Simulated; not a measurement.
# BGaH₂OSSe: one molecule under many settings

How do the results and run time of BGaH₂OSSe respond when the settings are drawn wide?

Program: an electronic-structure code, Gaussian basis. Level of theory: the settings change from run to run. These are calculated values, not measurements.

1 further run of the same task is left out (it didn't finish).

### 1 The molecule

The geometry comes from an earlier relaxation with PBE0-D4 in a triple-zeta def2 set; it is a stationary point, not always the lowest conformer.

SMILES `[SeH]B1[O][GaH][S]1`, 7 atoms, charge 0, spin multiplicity 1.

Atoms are counted from 1 here; the program's logs count them from 0.

Bond lengths: Se1–B2 1.947 Å, Se1–H6 1.466 Å, B2–O3 1.355 Å, B2–S5 1.878 Å, O3–Ga4 1.850 Å, Ga4–S5 2.191 Å, Ga4–H7 1.540 Å. Angles: B2–Se1–H6 94.8°, Se1–B2–O3 121.8°, Se1–B2–S5 124.6°, O3–B2–S5 113.6°, B2–O3–Ga4 92.5°, O3–Ga4–S5 84.1°, O3–Ga4–H7 128.7°, S5–Ga4–H7 147.1°, B2–S5–Ga4 69.8°.

### 2 wPBEh/aug-pcseg-2

Set apart from the defaults: atoms shaken by 0.15 Å.

Contents of in.yaml:

```yaml
crystal:
  periodic: [false, false, false]
  atoms:
    - {symbol: Se, position_ang: [-1.741982, 0.568519, 1.573583]}
    - {symbol: B, position_ang: [-0.708526, 0.327201, 0.271497]}
    - {symbol: O, position_ang: [-0.351822, -0.927979, -0.618720]}
    - {symbol: Ga, position_ang: [1.130782, -0.706096, -1.266009]}
    - {symbol: S, position_ang: [1.293028, 1.010462, -0.080786]}
    - {symbol: H, position_ang: [-1.331331, 1.775100, 2.327881]}
    - {symbol: H, position_ang: [1.821848, -1.139254, -2.233484]}
basis:
  gaussian: {orbitals: aug-pcseg-2}
hamiltonian: {xc: {name: wPBEh}}
```

Run with:

```sh
dft run in.yaml --threads 2 --pin off --events-out ev --progress --plain --max-ram 4352MiB
```

Standard output:

```text
Functional definition: wPBEh
  name "wPBEh"
  cite "Heyd, Scuseria & Ernzerhof, J. Chem. Phys. 118, 8207 (2003) doi:10.1063/1.1564060"
  cite "Krukau, Vydrov, Izmaylov & Scuseria, J. Chem. Phys. 125, 224106 (2006) doi:10.1063/1.2404663"
  cite "Heyd & Scuseria, J. Chem. Phys. 120, 7274 (2004) doi:10.1063/1.1668634"
  cite "Ernzerhof & Perdew, J. Chem. Phys. 109, 3313 (1998) doi:10.1063/1.476928"
  cite "Perdew, Burke & Ernzerhof, Phys. Rev. Lett. 77, 3865 (1996) doi:10.1103/PhysRevLett.77.3865"
  parent pbe
  parameter a = 0.25
  parameter omega = 0.11/bohr
  exchange = wpbe_x - a*pbe_x_sr(omega) + a*exact_x_sr(omega)
  correlation = pbe_c
1771 factors; their error is unknown
165 factors; integrals over basis functions are off by at most 1.4e-6 eV
mean field evaluation 1: about -131290.9543 eV, gradient 7.0e1 eV
mean field evaluation 2: about -131174.3239 eV, gradient 1.9e2 eV
mean field evaluation 4: about -131299.5943 eV, gradient 2.0e1 eV
mean field evaluation 8: about -131300.4390 eV, gradient 3.4e-1 eV
mean field evaluation 16: about -131301.0466 eV, gradient 2.6e-3 eV
mean field -131301.04662409 eV, -4825.2244643894 hartree, gradient 5.7e-5 eV, S^2 0.000000; 0 other end points of the search recorded, 0 dependent functions left out
reference -131301.04668625 eV, -4825.2244666736 hartree; 48, 48 occupied and 258, 258 virtual orbitals, 1771 factors
Total energy: -131301.04668625 eV, -4825.2244666736 hartree
```

Run time: 35 s. Hardware: 2 threads of Intel Xeon at 2.50GHz, shared host; peak memory 1.1 GiB.

### 3 revPBE0/def2-SVP

Set apart from the defaults: atoms shaken by 0.15 Å, a grid of angular degree 23, D4 dispersion.

Contents of in.yaml:

```yaml
crystal:
  periodic: [false, false, false]
  atoms:
    - {symbol: Se, position_ang: [-2.019197, 0.563036, 1.506680]}
    - {symbol: B, position_ang: [-0.514684, 0.081402, 0.335956]}
    - {symbol: O, position_ang: [-0.585324, -0.947224, -0.323714]}
    - {symbol: Ga, position_ang: [1.350950, -0.652121, -1.330222]}
    - {symbol: S, position_ang: [1.154997, 0.889477, 0.243066]}
    - {symbol: H, position_ang: [-0.932549, 1.714208, 1.755109]}
    - {symbol: H, position_ang: [1.743189, -1.783849, -2.366850]}
basis:
  gaussian: {orbitals: def2-SVP, final_grid: {core_spheres: 8, valence_spheres: 7, degree: 23}}
hamiltonian: {xc: {name: revPBE0}, dispersion: d4}
output: {forces: true}
```

Same command.

Standard output, shortened:

```text
Functional definition: revPBE0
  name "revPBE0"
  cite "Zhang & Yang, Phys. Rev. Lett. 80, 890 (1998) doi:10.1103/PhysRevLett.80.890"
  cite "Adamo & Barone, J. Chem. Phys. 110, 6158 (1999) doi:10.1063/1.478522"
  cite "Perdew, Burke & Ernzerhof, Phys. Rev. Lett. 77, 3865 (1996) doi:10.1103/PhysRevLett.77.3865"
[...]
1161 factors; integrals over basis functions are off by at most 9.9e-4 eV
[...]
mean field -131289.73005816 eV, -4824.8085882622 hartree, gradient 2.2e-5 eV, S^2 0.000000; 0 other end points of the search recorded, 0 dependent functions left out
[...]
reference -131289.73009630 eV, -4824.8085896638 hartree; 48, 48 occupied and 72, 72 virtual orbitals, 1161 factors
Total energy: -131290.33477204 eV, -4824.8308110875 hartree
Atom 0 at    -2.019197     0.563036     1.506680 Å, force     2.089289     2.348867     0.454740 eV/Å
Atom 1 at    -0.514684     0.081402     0.335956 Å, force    -0.340715     2.865014     2.706955 eV/Å
Atom 2 at    -0.585324    -0.947224    -0.323714 Å, force     0.875734    -5.551083    -5.057993 eV/Å
Atom 3 at     1.350950    -0.652121    -1.330222 Å, force    -2.257338    -0.504357     1.608058 eV/Å
Atom 4 at     1.154997     0.889477     0.243066 Å, force     1.555365     1.210166    -0.306139 eV/Å
Atom 5 at    -0.932549     1.714208     1.755109 Å, force    -1.965544    -0.980132     0.345820 eV/Å
Atom 6 at     1.743189    -1.783849    -2.366850 Å, force     0.043211     0.611525     0.248559 eV/Å
Dipole moment:     0.835942    -0.172645    -0.738336 e Å
```

It took 7 s on 2 threads of Intel Xeon at 2.50GHz, shared host; peak memory 0.3 GiB.

Largest force 7.561 eV/Å, dipole 5.42 D.

### 4 BHLYP/cc-pVTZ-DK

This run has charge -1, multiplicity 2, restricted open-shell orbitals, atoms shaken by 0.03 Å, D4 dispersion, high accuracy.

Contents of in.yaml:

```yaml
crystal:
  periodic: [false, false, false]
  atoms:
    - {symbol: Se, position_ang: [-1.841748, 0.562856, 1.595797]}
    - {symbol: B, position_ang: [-0.517552, 0.050384, 0.310901]}
    - {symbol: O, position_ang: [-0.518967, -1.095603, -0.465178]}
    - {symbol: Ga, position_ang: [1.090860, -0.759961, -1.234307]}
    - {symbol: S, position_ang: [1.091449, 1.048597, 0.026343]}
    - {symbol: H, position_ang: [-1.186154, 1.807975, 2.060660]}
    - {symbol: H, position_ang: [1.787243, -1.604342, -2.308373]}
basis:
  gaussian: {orbitals: cc-pVTZ-DK}
total_charge: -1
magnetization: {spin_polarized: false, initial_magnetization: 1}
hamiltonian: {xc: {name: BHLYP}, dispersion: d4}
accuracy: high
output: {forces: true}
```

Launched as before.

Standard output, shortened:

```text
Functional definition: BHLYP
  name "BHLYP"
  cite "Becke, J. Chem. Phys. 98, 1372 (1993) doi:10.1063/1.464304"
  cite "Becke, Phys. Rev. A 38, 3098 (1988) doi:10.1103/PhysRevA.38.3098"
  cite "Lee, Yang & Parr, Phys. Rev. B 37, 785 (1988) doi:10.1103/PhysRevB.37.785"
[...]
3474 factors; integrals over basis functions are off by at most 4.1e-9 eV
[...]
mean field -132640.62618702 eV, -4874.4531053274 hartree, gradient 5.5e-8 eV, S^2 0.750000; 4 other end points of the search recorded, 0 dependent functions left out
[...]
reference -132640.62621357 eV, -4874.4531063032 hartree; 49, 48 occupied and 159, 160 virtual orbitals, 3474 factors
Total energy: -132641.04344325 eV, -4874.4684392109 hartree
Relativity: scalar
Atom 0 at    -1.841748     0.562856     1.595797 Å, force    -0.739199     0.527766     0.839156 eV/Å
Atom 1 at    -0.517552     0.050384     0.310901 Å, force     2.092106    -1.409625    -2.016064 eV/Å
Atom 2 at    -0.518967    -1.095603    -0.465178 Å, force    -1.688744     2.068940     2.158543 eV/Å
Atom 3 at     1.090860    -0.759961    -1.234307 Å, force     1.797050    -1.092807    -1.166210 eV/Å
Atom 4 at     1.091449     1.048597     0.026343 Å, force    -1.153153     0.157499     0.514303 eV/Å
Atom 5 at    -1.186154     1.807975     2.060660 Å, force    -0.186844    -0.540684    -0.277509 eV/Å
Atom 6 at     1.787243    -1.604342    -2.308373 Å, force    -0.121217     0.288911    -0.052218 eV/Å
Dipole moment:    -0.614076     0.395901     0.567225 e Å
```

Run time: 2.9 min. Hardware: 2 threads of Intel Xeon at 2.50GHz, shared host; peak memory 1.6 GiB.

Largest force 3.434 eV/Å.

### 5 MP2/def2-mTZVP

Set apart from the defaults: charge +1, multiplicity 2, restricted open-shell orbitals, atoms shaken by 0.03 Å, finite nuclei.

Contents of in.yaml:

```yaml
crystal:
  periodic: [false, false, false]
  atoms:
    - {symbol: Se, position_ang: [-1.793821, 0.497241, 1.573414]}
    - {symbol: B, position_ang: [-0.505650, 0.074091, 0.302915]}
    - {symbol: O, position_ang: [-0.568576, -1.098117, -0.469196]}
    - {symbol: Ga, position_ang: [1.079935, -0.728071, -1.228224]}
    - {symbol: S, position_ang: [1.113933, 0.995558, 0.066245]}
    - {symbol: H, position_ang: [-1.174160, 1.736757, 2.052262]}
    - {symbol: H, position_ang: [1.790236, -1.629729, -2.260640]}
basis:
  gaussian: {orbitals: def2-mTZVP, nuclear_model: gaussian}
total_charge: 1
magnetization: {spin_polarized: false, initial_magnetization: 1}
hamiltonian: {xc: {name: HF}}
correlation: {method: mp2}
output: {forces: true}
```

Launched as before.

Standard output, shortened:

```text
Functional definition: HF
  name "HF"
  cite "Fock, Z. Phys. 61, 126 (1930) doi:10.1007/BF01340294"
  parent pbe
[...]
1306 factors; integrals over basis functions are off by at most 9.8e-4 eV
[...]
mean field -131190.63696884 eV, -4821.1669843974 hartree, gradient 2.1e-6 eV, S^2 0.750000; 6 other end points of the search recorded, 0 dependent functions left out
[...]
25 core orbitals not correlated: weight in the atoms' cores, before any rotation towards them, 1.000 or more for the frozen orbitals, at most 0.000 for the correlated occupied ones
reference -131190.63696884 eV, -4821.1669843974 hartree; 23, 22 occupied and 95, 96 virtual orbitals, 1306 factors
second order -21.57157714 eV of doubles, -0.07348820 eV of singles
[...]
Total energy: -131212.28203419 eV, -4821.9624258773 hartree
Atom 0 at    -1.793821     0.497241     1.573414 Å, force    -2.620034     0.298533     2.102937 eV/Å
Atom 1 at    -0.505650     0.074091     0.302915 Å, force     3.890902    -2.193050    -3.749796 eV/Å
Atom 2 at    -0.568576    -1.098117    -0.469196 Å, force    -1.251026     1.832354     1.761021 eV/Å
Atom 3 at     1.079935    -0.728071    -1.228224 Å, force     0.771988    -1.336207    -1.276988 eV/Å
Atom 4 at     1.113933     0.995558     0.066245 Å, force    -0.929993     0.861218     0.988721 eV/Å
Atom 5 at    -1.174160     1.736757     2.052262 Å, force     0.138317     0.302830     0.080588 eV/Å
Atom 6 at     1.790236    -1.629729    -2.260640 Å, force    -0.000152     0.234321     0.093516 eV/Å
Dipole moment:    -0.307788     0.344471     0.416568 e Å
```

It took 2.1 min on 2 threads of Intel Xeon at 2.50GHz, shared host; peak memory 0.83 GiB.

Largest force 5.832 eV/Å.

### 6 RPA/6-31G*

Contents of in.yaml:

```yaml
crystal:
  periodic: [false, false, false]
  atoms:
    - {symbol: Se, position_ang: [-1.861386, 0.577707, 1.564247]}
    - {symbol: B, position_ang: [-0.456405, 0.056929, 0.321177]}
    - {symbol: O, position_ang: [-0.555736, -1.057636, -0.442544]}
    - {symbol: Ga, position_ang: [1.091714, -0.763430, -1.231471]}
    - {symbol: S, position_ang: [1.138516, 1.010621, 0.052723]}
    - {symbol: H, position_ang: [-1.170780, 1.783336, 2.033411]}
    - {symbol: H, position_ang: [1.814067, -1.607528, -2.297544]}
basis:
  gaussian: {orbitals: "6-31G*"}
hamiltonian: {xc: {name: HF}}
correlation: {method: rpa}
```

Same command.

Standard output:

```text
Functional definition: HF
  name "HF"
  cite "Fock, Z. Phys. 61, 126 (1930) doi:10.1007/BF01340294"
  parent pbe
  exchange = exact_x
  correlation = 0
1140 factors; integrals over basis functions are off by at most 6.0e-4 eV
mean field evaluation 1: about -131178.8355 eV, gradient 3.9e1 eV
mean field evaluation 2: about -131178.8963 eV, gradient 4.0e1 eV
mean field evaluation 4: about -131182.6091 eV, gradient 3.7e0 eV
mean field evaluation 8: about -131182.6722 eV, gradient 2.7e-1 eV
mean field -131182.67270840 eV, -4820.8743032245 hartree, gradient 2.1e-6 eV, S^2 0.000000; 0 other end points of the search recorded, 0 dependent functions left out
25 core orbitals not correlated: weight in the atoms' cores, before any rotation towards them, 1.000 or more for the frozen orbitals, at most 0.000 for the correlated occupied ones
reference -131182.67270840 eV, -4820.8743032245 hartree; 23, 23 occupied and 75, 75 virtual orbitals, 1140 factors
Total energy: -131207.56853247 eV, -4821.7892078839 hartree
```

Run time: 8.5 s. Hardware: 2 threads of Intel Xeon at 2.50GHz, shared host; peak memory 0.3 GiB.

### 7 B2PLYP/def2-mTZVPP

Options: density fitting with cc-pVTZ-jkfit, high accuracy.

Edit in.yaml of step 6 so:

```diff
@@ -11,4 +11,4 @@
 basis:
-  gaussian: {orbitals: "6-31G*"}
-hamiltonian: {xc: {name: HF}}
-correlation: {method: rpa}
+  gaussian: {orbitals: def2-mTZVPP, fitting: {mean_field: cc-pVTZ-jkfit}}
+hamiltonian: {xc: {name: B2PLYP}}
+accuracy: high
```

Same command.

Standard output, shortened:

```text
Functional definition: B2PLYP
  name "B2PLYP"
  cite "Grimme, J. Chem. Phys. 124, 034108 (2006) doi:10.1063/1.2148954"
  cite "Becke, Phys. Rev. A 38, 3098 (1988) doi:10.1103/PhysRevA.38.3098"
  cite "Lee, Yang & Parr, Phys. Rev. B 37, 785 (1988) doi:10.1103/PhysRevB.37.785"
[...]
753 factors; integrals over basis functions are off by at most 2.4e-1 eV
[...]
mean field -131289.29332268 eV, -4824.7925385293 hartree, gradient 4.6e-8 eV, S^2 0.000000; 0 other end points of the search recorded, 0 dependent functions left out
25 core orbitals not correlated: weight in the atoms' cores, before any rotation towards them, 1.000 or more for the frozen orbitals, at most 0.000 for the correlated occupied ones
reference -131289.29334826 eV, -4824.7925394694 hartree; 23, 23 occupied and 104, 104 virtual orbitals, 753 factors
second order -28.52055268 eV of doubles, -0.00000000 eV of singles
Total energy: -131296.99389749 eV, -4825.0755294338 hartree
```

Run time: 17 s. Hardware: 2 threads of Intel Xeon at 2.50GHz, shared host; peak memory 0.36 GiB.

### 8 r2SCAN/aug-cc-pVDZ

Set apart from the defaults: a grid of angular degree 11, the search for lower states set to off.

Edit in.yaml of step 7 so:

```diff
@@ -11,4 +11,4 @@
 basis:
-  gaussian: {orbitals: def2-mTZVPP, fitting: {mean_field: cc-pVTZ-jkfit}}
-hamiltonian: {xc: {name: B2PLYP}}
-accuracy: high
+  gaussian: {orbitals: aug-cc-pVDZ, final_grid: {core_spheres: 5, valence_spheres: 4, degree: 11}}
+hamiltonian: {xc: {name: r2SCAN}}
+scf: {lower_state_search: off}
```

The command is unchanged.

Standard output, shortened:

```text
Functional definition: r2SCAN
  name "r2SCAN"
  cite "Furness, Kaplan, Ning, Perdew & Sun, J. Phys. Chem. Lett. 11, 8208 (2020) doi:10.1021/acs.jpclett.0c02405"
  cite "Furness, Kaplan, Ning, Perdew & Sun, J. Phys. Chem. Lett. 11, 9248 (2020) doi:10.1021/acs.jpclett.0c03077"
  parent r2scan
[...]
1699 factors; their error is unknown
[...]
mean field -131318.85801651 eV, -4825.8790209879 hartree, gradient 9.0e-6 eV, S^2 0.000000; 0 other end points of the search recorded, 0 dependent functions left out
reference -131318.85804084 eV, -4825.8790218819 hartree; 48, 48 occupied and 115, 115 virtual orbitals, 1699 factors
Total energy: -131318.85804084 eV, -4825.8790218819 hartree
Checks for a lower state left out: stability, starts, cluster_reference, orbital_swaps, neighbouring_geometries, increment
```

Wall time 4.9 s (2 threads of Intel Xeon at 2.50GHz, shared host); peak memory 0.27 GiB.

### 9 B3LYP5/6-31G*

This run has charge -1, multiplicity 2.

Edit in.yaml of step 8 so:

```diff
@@ -11,4 +11,5 @@
 basis:
-  gaussian: {orbitals: aug-cc-pVDZ, final_grid: {core_spheres: 5, valence_spheres: 4, degree: 11}}
-hamiltonian: {xc: {name: r2SCAN}}
-scf: {lower_state_search: off}
+  gaussian: {orbitals: "6-31G*"}
+total_charge: -1
+magnetization: {spin_polarized: true, initial_magnetization: 1}
+hamiltonian: {xc: {name: B3LYP5}}
```

Launched as before.

Standard output, shortened:

```text
Functional definition: B3LYP5
  name "B3LYP5"
  cite "Stephens, Devlin, Chabalowski & Frisch, J. Phys. Chem. 98, 11623 (1994) doi:10.1021/j100096a001"
  cite "Becke, Phys. Rev. A 38, 3098 (1988) doi:10.1103/PhysRevA.38.3098"
  cite "Lee, Yang & Parr, Phys. Rev. B 37, 785 (1988) doi:10.1103/PhysRevB.37.785"
  cite "Vosko, Wilk & Nusair, Can. J. Phys. 58, 1200 (1980) doi:10.1139/p80-159"
[...]
1140 factors; integrals over basis functions are off by at most 6.0e-4 eV
[...]
mean field -131299.10393117 eV, -4825.1530717412 hartree, gradient 2.0e-5 eV, S^2 0.753011; 3 other end points of the search recorded, 0 dependent functions left out
reference -131299.10418417 eV, -4825.1530810391 hartree; 49, 48 occupied and 74, 75 virtual orbitals, 1140 factors
Total energy: -131299.10418417 eV, -4825.1530810391 hartree
```

It took 19 s on 2 threads of Intel Xeon at 2.50GHz, shared host; peak memory 0.49 GiB.

⟨S²⟩ 0.753.

### 10 The runs in one table

| level | charge | multiplicity | geometry | functions | energy (eV) | time |
| --- | --- | --- | --- | --- | --- | --- |
| wPBEh/aug-pcseg-2 | 0 | 1 | shaken | 306 | -131301.047 | 35 s |
| revPBE0/def2-SVP | 0 | 1 | shaken | 120 | -131290.335 | 7 s |
| BHLYP/cc-pVTZ-DK | -1 | 2 | shaken | 208 | -132641.043 | 2.9 min |
| MP2/def2-mTZVP | 1 | 2 | shaken | 143 | -131212.282 | 2.1 min |
| RPA/6-31G* | 0 | 1 | relaxed | 123 | -131207.569 | 8.5 s |
| B2PLYP/def2-mTZVPP | 0 | 1 | relaxed | 152 | -131296.994 | 17 s |
| r2SCAN/aug-cc-pVDZ | 0 | 1 | relaxed | 163 | -131318.858 | 4.9 s |
| B3LYP5/6-31G* | -1 | 2 | relaxed | 123 | -131299.104 | 19 s |

### 11 What came out

| quantity | value |
| --- | --- |
| runs | 8 |
| quickest | r2SCAN/aug-cc-pVDZ, 4.9 s |
| slowest | BHLYP/cc-pVTZ-DK, 2.9 min |
| spread of total energies, same state and geometry | 111.3 eV |

**Reading.** BHLYP/cc-pVTZ-DK took 36 times as long as r2SCAN/aug-cc-pVDZ. The jobs differ in tasks and options as well as level. The totals spread over 111 eV; they can't be compared across methods or bases.
